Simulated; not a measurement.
# ZnCo3: a scan of the volume, part 3 of 3

Aim, for ZnCo3: follow energy and moments against volume.

DFT PBEsol, scalar-relativistic, plane waves, PAW.

### 9 V/V0 = 1.18, start: ferromagnetic

Contents of input.yaml:

```yaml
crystal:
  lattice:
    - [0.0, 3.0059814922, 3.0059814922]
    - [3.0059814922, 0.0, 3.0059814922]
    - [3.0059814922, 3.0059814922, 0.0]
  atoms:
    - { symbol: Zn, position: [0.0, 0.0, 0.0] }
    - { symbol: Co, position: [0.25, 0.25, 0.25], spin: 3.0 }
    - { symbol: Co, position: [0.75, 0.75, 0.75], spin: 3.0 }
    - { symbol: Co, position: [0.5, 0.5, 0.5], spin: 3.0 }
basis:
  ecutwfc: 420
kpoints:
  mp_grid: { grid: [12, 12, 12] }
hamiltonian:
  xc: pbesol
scf:
  occupations: { method: gaussian, width: 0.1 }
  lower_state_search: "off"
output:
  forces: true
  stress: true
  eigenvalues: true
  populations: true
  write_density: true
  write_potential: true
  elf: true
  volumetric_format: npy
magnetization:
  spin_polarized: true
```

On the command line:

```sh
dft run input.yaml --threads 1 --pin off --max-ram 2560MiB --backend cpu --events-out ev --progress --plain --runs-dir out
```

What it wrote:

```text
Warning: RAYON_NUM_THREADS=1 ignored (pool sized by the plan → 1); use --threads N
Engine: dft, x86_64-unknown-linux-gnu
Pseudopotentials: kind: paw
Pseudopotential: Zn, paw, valence charge 12, recommended cutoff 420 eV (normal), Zn.paw
Pseudopotential: Co, paw, valence charge 17, recommended cutoff 420 eV (normal), Co.paw
Functional definition: PBEsol
  exchange = pbesol_x
  correlation = pbesol_c
Crystal: 4 atoms, lattice volume = 54.324 Å³
Basis set: ecut = 420 eV, 1067 PW (Γ), exchange–correlation on 60×60×60 points (8 copies of the dense FFT grid, shifted against one another)
Bands: 44, of which v1, the nominal top of the filled ones, is band 32 counted from 1 (31 counted from 0)
Symmetry: 48 space group operations
Space group: Fm-3m (ITA 225), of the structure as read, at distance tolerance 3.8e-5 Å
Magnetic group: BNS 225.116 (UNI 1618), of the structure as read, at distance tolerance 3.8e-5 Å
k-points: 72 of 1728
Non-local potential: Zn, projectors of the file, l = 0: 2, l = 1: 2, l = 2: 3, l = 3: 1
Non-local potential: Co, projectors of the file, l = 0: 3, l = 1: 2, l = 2: 3, l = 3: 1
PAW form: soft (Blöchl's): semilocal exchange-correlation on the pseudo side does not see the compensation charge
PAW frozen core: Zn, regenerated for the run's functional, and the local potential with it (the file was generated under x = pbe(κ = 0.804, μ = 0.2195149727645171), c = pbe(β = 0.06672455060314922))
PAW frozen core: Co, regenerated for the run's functional, and the local potential with it (the file was generated under x = pbe(κ = 0.804, μ = 0.2195149727645171), c = pbe(β = 0.06672455060314922))
PAW one-centre angular grid: Zn, 590 points (default); XC on 64 Gauss nodes
PAW one-centre angular grid: Co, 590 points (default); XC on 64 Gauss nodes
Initial density: superposition of atomic densities (chi_scale 0.1, normalization cell)
Starting moments: Σ|m| = 9 μB on 3 of 4 sites
Initial wavefunctions: pseudopotential atomic-orbital guess
Functional: x = pbesol(κ = 0.804, μ = 0.12345679012345678), c = pbesol(β = 0.046)
SCF iter   1: F=—  HF=-18558.735409 eV  |F-HF|=—  |Δ(HF+E_count)|=         —  Δρ=1.14e-1 (↑7.96e-2 ↓1.14e-1)  dr2=4.23e0  dr2_m=3.92e0  M=5.628 μB ∫|m|=6.074 μB  β_m=0.30  ethr=3.10e-3  ⟨swp⟩=6.7  Hψ=22592  notcnv=0  defer=32
preconditioner: auto → Kerker (q_TF=auto, 2.797 Å⁻¹)  [metal: Δε(μ)=0.007 eV  Ē_g=9.748 eV  σ=0.100 eV  W_gap=0.04  n_scr=14 (ndim 8)  ℏωp=31.5 eV  f_vac=0.000  D(μ)=5.15/eV (n_scr^D=58)]
spin=Collinear: Kerker preconditioning applied to the charge; magnetization (m = ρ↑ − ρ↓) channel mixes plain (no charge-response kernel on spin).
SCF iter   2: F=—  HF=-18558.434689 eV  |F-HF|=—  |Δ(HF+E_count)|=   3.01e-1  Δρ=1.25e-1 (↑9.19e-2 ↓1.25e-1)  dr2=7.11e0  dr2_m=4.19e0  M=5.810 μB ∫|m|=6.337 μB  β_m=0.30  ethr=3.10e-3  ⟨swp⟩=2.2  Hψ=11383  notcnv=0  defer=665
SCF iter   3: F=—  HF=-18558.385701 eV  |F-HF|=—  |Δ(HF+E_count)|=   4.90e-2  Δρ=1.32e-1 (↑9.02e-2 ↓1.32e-1)  dr2=5.62e0  dr2_m=4.85e0  M=5.711 μB ∫|m|=6.368 μB  β_m=0.30  ethr=3.10e-3  ⟨swp⟩=2.5  Hψ=9385  notcnv=0  defer=658
Mixer restart at iter 3: flushing history
spin-set hold released at iteration 3 (the charge has settled, or the pull on large starting moments outlasts its swing): the magnetisation degrees of freedom join the quasi-Newton model from the next iteration; the mixer history was flushed
SCF iter   4: F=—  HF=-18559.397554 eV  |F-HF|=—  |Δ(HF+E_count)|=    1.01e0  Δρ=2.24e-1 (↑7.91e-2 ↓2.24e-1)  dr2=2.89e1  dr2_m=6.24e0  M=5.586 μB ∫|m|=6.210 μB  β_m=0.17  ethr=3.10e-3  ⟨swp⟩=2.6  Hψ=9021  notcnv=0  defer=661  recentre
SCF iter   5: F=—  HF=-18558.578078 eV  |F-HF|=—  |Δ(HF+E_count)|=   8.19e-1  Δρ=1.30e-1 (↑7.19e-2 ↓1.30e-1)  dr2=6.53e0  dr2_m=3.72e0  M=5.596 μB ∫|m|=6.251 μB  β_m=0.03  ethr=3.10e-3  ⟨swp⟩=2.5  Hψ=10473  notcnv=0  defer=664
SCF iter   6: F=—  HF=-18558.412840 eV  |F-HF|=—  |Δ(HF+E_count)|=   1.65e-1  Δρ=6.36e-2 (↑6.36e-2 ↓5.96e-2)  dr2=3.62e-1  dr2_m=1.83e0  M=5.623 μB ∫|m|=6.244 μB  β_m=0.07  ethr=3.10e-3  ⟨swp⟩=2.0  Hψ=7634  notcnv=0  defer=665
SCF iter   7: F=—  HF=-18558.565520 eV  |F-HF|=—  |Δ(HF+E_count)|=   1.53e-1  Δρ=3.89e-2 (↑3.89e-2 ↓3.87e-2)  dr2=5.47e-1  dr2_m=6.28e-1  M=5.350 μB ∫|m|=5.990 μB  β_m=0.11  ethr=5.74e-4  ⟨swp⟩=2.1  Hψ=8054  notcnv=0  defer=666
SCF iter   8: F=—  HF=-18558.610138 eV  |F-HF|=—  |Δ(HF+E_count)|=   4.46e-2  Δρ=1.94e-2 (↑5.35e-3 ↓1.94e-2)  dr2=1.22e-1  dr2_m=6.51e-2  M=4.974 μB ∫|m|=5.612 μB  β_m=0.34  ethr=5.74e-4  ⟨swp⟩=2.0  Hψ=8779  notcnv=0  defer=673
SCF iter   9: F=—  HF=-18558.612045 eV  |F-HF|=—  |Δ(HF+E_count)|=   1.91e-3  Δρ=1.44e-2 (↑4.63e-3 ↓1.44e-2)  dr2=5.79e-2  dr2_m=3.91e-2  M=4.973 μB ∫|m|=5.595 μB  β_m=0.67  ethr=1.94e-4  ⟨swp⟩=1.1  Hψ=7405  notcnv=0  defer=640
SCF iter  10: F=—  HF=-18558.616500 eV  |F-HF|=—  |Δ(HF+E_count)|=   4.45e-3  Δρ=8.51e-3 (↑7.16e-4 ↓8.51e-3)  dr2=2.47e-2  dr2_m=1.01e-2  M=5.017 μB ∫|m|=5.602 μB  β_m=0.83  ethr=9.19e-5  ⟨swp⟩=1.5  Hψ=5962  notcnv=0  defer=640
SCF iter  11: F=—  HF=-18558.616631 eV  |F-HF|=—  |Δ(HF+E_count)|=   1.31e-4  Δρ=5.95e-3 (↑2.59e-3 ↓5.95e-3)  dr2=1.70e-2  dr2_m=4.91e-3  M=5.004 μB ∫|m|=5.592 μB  β_m=0.76  ethr=3.93e-5  ⟨swp⟩=2.3  Hψ=7633  notcnv=0  defer=640
SCF iter  12: F=—  HF=-18558.616719 eV  |F-HF|=—  |Δ(HF+E_count)|=   8.84e-5  Δρ=2.00e-3 (↑6.21e-4 ↓2.00e-3)  dr2=1.70e-3  dr2_m=5.41e-4  M=5.021 μB ∫|m|=5.614 μB  β_m=0.88  ethr=2.70e-5  ⟨swp⟩=1.0  Hψ=5831  notcnv=0  defer=640
SCF iter  13: F=—  HF=-18558.616855 eV  |F-HF|=—  |Δ(HF+E_count)|=   1.35e-4  Δρ=2.55e-3 (↑4.48e-4 ↓2.55e-3)  dr2=3.97e-3  dr2_m=6.14e-4  M=5.024 μB ∫|m|=5.617 μB  β_m=0.88  ethr=2.70e-6  ⟨swp⟩=1.5  Hψ=6099  notcnv=0  defer=640
SCF iter  14: F=—  HF=-18558.616737 eV  |F-HF|=—  |Δ(HF+E_count)|=   1.18e-4  Δρ=5.35e-4 (↑1.27e-4 ↓5.35e-4)  dr2=1.71e-4  dr2_m=2.98e-5  M=5.026 μB ∫|m|=5.619 μB  β_m=0.66  ethr=2.70e-6  ⟨swp⟩=1.0  Hψ=6394  notcnv=0  defer=640
SCF iter  15: F=—  HF=-18558.616728 eV  |F-HF|=—  |Δ(HF+E_count)|=   9.29e-6  Δρ=1.27e-4 (↑7.94e-5 ↓1.27e-4)  dr2=1.15e-5  dr2_m=8.60e-7  M=5.025 μB ∫|m|=5.618 μB  β_m=0.55  ethr=2.71e-7  ⟨swp⟩=2.0  Hψ=7246  notcnv=0  defer=635
SCF iter  16: F=—  HF=-18558.616722 eV  |F-HF|=—  |Δ(HF+E_count)|=   5.26e-6  Δρ=3.66e-5 (↑2.60e-5 ↓3.66e-5)  dr2=1.55e-6  dr2_m=4.24e-8  M=5.025 μB ∫|m|=5.618 μB  β_m=0.77  ethr=1.82e-8  ⟨swp⟩=2.0  Hψ=6781  notcnv=0  defer=635
SCF iter  17: F=—  HF=-18558.616722 eV  |F-HF|=—  |Δ(HF+E_count)|=   7.80e-8  Δρ=2.93e-5 (↑1.19e-5 ↓2.93e-5)  dr2=5.42e-7  dr2_m=5.84e-8  M=5.025 μB ∫|m|=5.618 μB  β_m=0.89  ethr=2.46e-9  ⟨swp⟩=2.1  Hψ=7904  notcnv=0  defer=635
SCF iter  18: F=—  HF=-18558.616722 eV  |F-HF|=—  |Δ(HF+E_count)|=   5.48e-9  Δρ=4.21e-5 (↑7.67e-6 ↓4.21e-5)  dr2=1.14e-6  dr2_m=1.56e-7  M=5.025 μB ∫|m|=5.618 μB  β_m=0.89  ethr=8.60e-10  ⟨swp⟩=1.9  Hψ=6102  notcnv=0  defer=635
SCF iter  19: F=-18558.616722 eV  HF=-18558.616722 eV  |F-HF|=3.05e-8  |Δ(HF+E_count)|=   3.21e-8  Δρ=6.91e-6 (↑2.70e-6 ↓6.91e-6)  dr2=3.55e-8  dr2_m=3.13e-9  M=5.025 μB ∫|m|=5.618 μB  ethr=1.59e-10  ⟨swp⟩=11.7  Hψ=44729  notcnv=0
SCF 1 converged in 19 iterations: F = -18558.616722 eV  dr2 = 3.55e-8
SCF converged after 19 iterations
Magnetization: 5.0248 μB (34.0124 up, 28.9876 down)
Absolute magnetization: 5.6200 μB (∫|ρ↑−ρ↓|, with the PAW one-centre terms)
Spin contamination: 0.1249 ħ² per cell (⟨S²⟩ above its minimum at these occupations)
Per-site moments (μB) at R_I (Å): [(-0.04272224004236481, 1.07384323841481), (1.6415131592959444, 1.07384323841481), (1.641513159295944, 1.07384323841481), (2.015006900042642, 1.07384323841481)]
Free energy (F): -18558.616722 eV
Harris-Foulkes:  -18558.616722 eV  (|F-HF|=3.05e-8)
Internal energy: -18558.591564 eV  (E = F + TS)
E sigma→0 (E₀):  -18558.604143 eV
Entropy (-TS):   -0.025158 eV (-6.290 meV/atom)
Fermi energy:    13.593191 eV
--- Per-component energies (eV) ---
  E_band       = -893.671873
  E_kinetic    = 1475.342070
  E_local      = -11057.455576  (includes V_loc(G=0)·N_el)
  E_nonlocal   = 1987.795381
  E_hartree    = 4606.424920
  E_xc         = -601.921055
  E_vxc        = -656.622253  (∫ρ·V_xc dr)
  E_paw        = -6238.336937  (= ΣΔE_a)
  E_vpaw       = -1855.570878  (= ΣTr[D̂ρ^β])
  E_aug_tail   = -0.000225  (compensation charges beyond the density's cutoff)
  E_ewald      = -8731.802753
  E_core_change = 1.362613  (= ΣΔE_core)
  E_smearing   = -0.025158  (= −TS)
  E_closure    = -0.000000  (closes the sum)
  Σ components = -18558.616722   (vs F -18558.616722, Δ=0.00e0)
--- Forces (eV/Å), atoms counted from 1 ---
  atom   1  Zn    -0.00000000     0.00000000    -0.00000000
  atom   2  Co    -0.00000000    -0.00000000    -0.00000000
  atom   3  Co     0.00000000     0.00000000     0.00000000
  atom   4  Co     0.00000000    -0.00000000     0.00000000
  max |Σ_I F_I| component: 2.31e-18 eV/Å
--- Stress (GPa, compression-positive) ---
      -25.879189      -0.000000       0.000000
        0.000000     -25.879189       0.000000
        0.000000       0.000000     -25.879189
  P = ⅓ Tr σ = -25.8792 GPa (-258.792 kbar)
--- Band table (eV; the first three rows and the last of 144) ---
  k-point 0 ↑: bands = ["-82.7390", "-81.8855", "-81.8821", "-46.1170", "-46.1170", "-46.1170", "-45.2987", "-45.2987", "-45.2987", "-45.2805", "-45.2805", "-45.2805", "4.9049", "6.8424", "6.8424", "6.8424", "6.8577", "6.8577", "10.0577", "10.0577", "10.4398", "10.4398", "10.4398", "10.5351", "10.5351", "10.5351", "11.6774", "11.6774", "12.2519", "12.2519", "12.3365", "12.3365", "12.3365", "19.0451", "19.3840", "19.3840", "19.3840", "19.4112", "19.4112", "19.4112", "21.1542", "21.1542", "21.1542", "21.2260"]
  k-point 1 ↑: bands = ["-82.7390", "-81.8854", "-81.8821", "-46.1171", "-46.1171", "-46.1170", "-45.2984", "-45.2984", "-45.2982", "-45.2810", "-45.2808", "-45.2808", "4.9963", "6.8398", "6.8449", "6.8449", "6.8640", "6.8640", "10.0227", "10.0227", "10.3768", "10.4778", "10.4778", "10.5608", "10.5608", "10.5666", "11.6734", "11.6734", "12.2108", "12.2108", "12.2631", "12.3431", "12.3431", "17.6422", "18.7660", "18.7660", "19.0761", "20.0724", "20.0724", "20.5274", "21.0348", "21.0348", "21.1264", "22.0939"]
  k-point 2 ↑: bands = ["-82.7389", "-81.8853", "-81.8823", "-46.1172", "-46.1172", "-46.1170", "-45.2974", "-45.2974", "-45.2969", "-45.2825", "-45.2816", "-45.2816", "5.2665", "6.8350", "6.8499", "6.8499", "6.8832", "6.8832", "9.9671", "9.9671", "10.2648", "10.4710", "10.4710", "10.5582", "10.7051", "10.7051", "11.6638", "11.6638", "12.0765", "12.1191", "12.1191", "12.3354", "12.3354", "16.0425", "18.2810", "18.2810", "18.9340", "20.0871", "20.0871", "20.6860", "21.4293", "21.4293", "21.5435", "24.0752"]
  k-point 71 ↓: bands = ["-80.3369", "-79.9638", "-79.9638", "-43.7781", "-43.7735", "-43.7735", "-43.4255", "-43.4162", "-43.4090", "-43.4090", "-43.4019", "-43.4019", "6.7969", "6.8013", "6.8013", "6.9339", "6.9697", "8.7160", "10.0286", "10.0286", "10.5828", "12.0315", "12.0732", "12.1120", "12.1120", "12.9180", "12.9180", "13.1043", "13.4828", "13.7357", "13.8229", "13.8229", "13.9184", "14.2116", "14.5812", "14.5812", "20.7657", "21.3856", "21.5824", "21.5824", "27.3716", "27.3716", "27.8993", "28.6957"]
--- Löwdin populations: 4 sites ---
  site symbol       q [e]    m [muB]
     0     Zn     11.1475    -0.0070
     1     Co     16.9386     1.6448
     2     Co     16.9386     1.6448
     3     Co     16.7858     1.9967
  spilling = 0.018880 (of n_electrons = 63.000000)
```

Run time: 16 s. Hardware: 1 thread of Intel Xeon 6975P-C (Granite Rapids), shared host; peak memory 0.62 GiB.

By site:

| atom | moment in the atom's sphere (μB) | Löwdin electrons |
| --- | --- | --- |
| Zn1 | -0.04 | 11.15 |
| Co2 | 1.64 | 16.94 |
| Co3 | 1.64 | 16.94 |
| Co4 | 2.02 | 16.79 |

The Löwdin counts miss 1.19 of the 63 electrons, which the atomic orbitals do not span, so they are no charges.

The maps below are laid out on this run's own conventional cell (a, b, c = 6.012, 6.012, 6.012 Å).

Density in a lattice plane of the grid's cell (edges 6.01 and 6.01 Å, at 0.000 of the third edge), which holds Zn and Co.

Values in e/Å³, 12 rows by 12 columns:
```
 5.27  1.24  0.26  0.17  0.28  2.08  8.26  2.09  0.28  0.17  0.26  1.23
 0.35  0.26  0.19  0.18  0.20  0.28  0.37  0.28  0.20  0.18  0.19  0.26
 0.18  0.17  0.18  0.19  0.18  0.17  0.18  0.17  0.18  0.19  0.18  0.17
 0.37  0.28  0.20  0.18  0.19  0.26  0.35  0.26  0.19  0.18  0.20  0.28
 8.26  2.08  0.28  0.17  0.26  1.24  5.27  1.23  0.26  0.17  0.28  2.09
56.81  8.26  0.37  0.18  0.35  5.27 45.72  5.27  0.35  0.18  0.37  8.26
 8.26  2.09  0.28  0.17  0.26  1.23  5.27  1.24  0.26  0.17  0.28  2.08
 0.37  0.28  0.20  0.18  0.19  0.26  0.35  0.26  0.19  0.18  0.20  0.28
 0.18  0.17  0.18  0.19  0.18  0.17  0.18  0.17  0.18  0.19  0.18  0.17
 0.35  0.26  0.19  0.18  0.20  0.28  0.37  0.28  0.20  0.18  0.19  0.26
 5.27  1.23  0.26  0.17  0.28  2.09  8.26  2.08  0.28  0.17  0.26  1.24
45.72  5.27  0.35  0.18  0.37  8.26 56.81  8.26  0.37  0.18  0.35  5.27
```
Columns run along the first of these edges and rows up along the second, over one cell in 12 and 12 even steps from the bottom left corner. Atoms in the plane (fractional): Zn at (0.00, 0.00), Zn at (0.50, 0.50), Co at (0.00, 0.50), Co at (0.50, 0.00).

ELF in the same plane.

Ten even steps from ' ' (0.00) to '@' (0.98):
```
      ..::::--::....==##@@##==....::--::::..    
  ....::::----::::..::--==--::..::::----::::....
....::::::------::::..........::::------::::::..
::::::--------------::......::--------------::::
::----------------------::----------------------
....::--------------::::::::::--------------::..
......::::------::::::......::::::------::::....
==--::..::::----::::....  ....::::----::::..::--
@@##==....::--::::..          ..::::--::....==##
@@@@**::....::::....          ....::::....::**@@
@@##==....::--::::..          ..::::--::....==##
==--::..::::----::::....  ....::::----::::..::--
......::::------::::::......::::::------::::....
....::--------------::::::::::--------------::..
::----------------------::----------------------
::::::--------------::......::--------------::::
....::::::------::::..........::::------::::::..
  ....::::----::::..::--==--::..::::----::::....
      ..::::--::....==##@@##==....::--::::..    
      ....::::....::**@@@@@@**::....::::....    
```
Columns run along the first of these edges and rows up along the second, over one cell in 24 and 20 even steps from the bottom left corner. Atoms in the plane (fractional): Zn at (0.00, 0.00), Zn at (0.50, 0.50), Co at (0.00, 0.50), Co at (0.50, 0.00).

Both are smooth fields of the valence electrons: close to the nuclei they are not physical.

Spin density (up less down) in a lattice plane of the grid's cell (edges 6.01 and 6.01 Å, at 0.000 of the third edge), which holds Zn and Co.

Ten even steps from ' ' (-0.02 e/Å³) to '@' (8.83 e/Å³):
```
                      ::==::                    
                                                
                                                
                                                
                                                
                                                
                                                
                                                
==::                                          ::
@@++..                                      ..++
==::                                          ::
                                                
                                                
                                                
                                                
                                                
                                                
                                                
                      ::==::                    
                    ..++@@++..                  
```
Columns run along the first of these edges and rows up along the second, over one cell in 24 and 20 even steps from the bottom left corner. Atoms in the plane (fractional): Zn at (0.00, 0.00), Zn at (0.50, 0.50), Co at (0.00, 0.50), Co at (0.50, 0.00).

This run gives -4639.6510 eV/atom at zero smearing, pressure -25.88 GPa and no gap on the mesh. Site moments in spheres: Co +1.64 (×2), Co +2.02 μB; cell moment 5.02 μB.

### 10 The sweep of the volume side by side

The cell is scaled evenly at fixed fractional positions; V0 is the volume of the base cell. Start: ferromagnetic. The moments by site are integrated in spheres around the atoms, sized by the neighbour distance.

| V/V0 | energy above the lowest (meV/atom) | pressure (GPa) | cell moment (μB) | site moments (μB) |
| --- | --- | --- | --- | --- |
| 0.80 | 249 | 54.2 | 3.82 | Co +1.14 (×2), Co +1.68 |
| 0.86 | 79.0 | 26.5 | 3.99 | Co +1.20 (×2), Co +1.75 |
| 0.92 | 8.14 | 7.6 | 4.19 | Co +1.29 (×2), Co +1.81 |
| 0.96 | 0.00 | -1.5 | 4.35 | Co +1.35 (×2), Co +1.85 |
| 1.00 | 15.2 | -8.7 | 4.50 | Co +1.42 (×2), Co +1.89 |
| 1.04 | 48.7 | -14.3 | 4.64 | Co +1.47 (×2), Co +1.93 |
| 1.10 | 125 | -20.5 | 4.84 | Co +1.56 (×2), Co +1.97 |
| 1.18 | 259 | -25.9 | 5.02 | Co +1.64 (×2), Co +2.02 |

### 11 What came out

This closing draws on all 3 parts.

```
                           quantity        value
lowest point, start “ferromagnetic”  V/V0 = 0.96
```

What this shows: For the start “ferromagnetic” the lowest point lies at V/V0 = 0.96. The pressure passes through zero near V/V0 = 0.953, about 10.97 Å³/atom. The largest site moment goes from 1.68 μB at the smallest volume to 2.02 μB at the largest, growing as the bands narrow. The listed cell is far from this method's equilibrium (-8.7 GPa, forces up to 0.00 eV/Å), so its values are not those of the relaxed crystal.
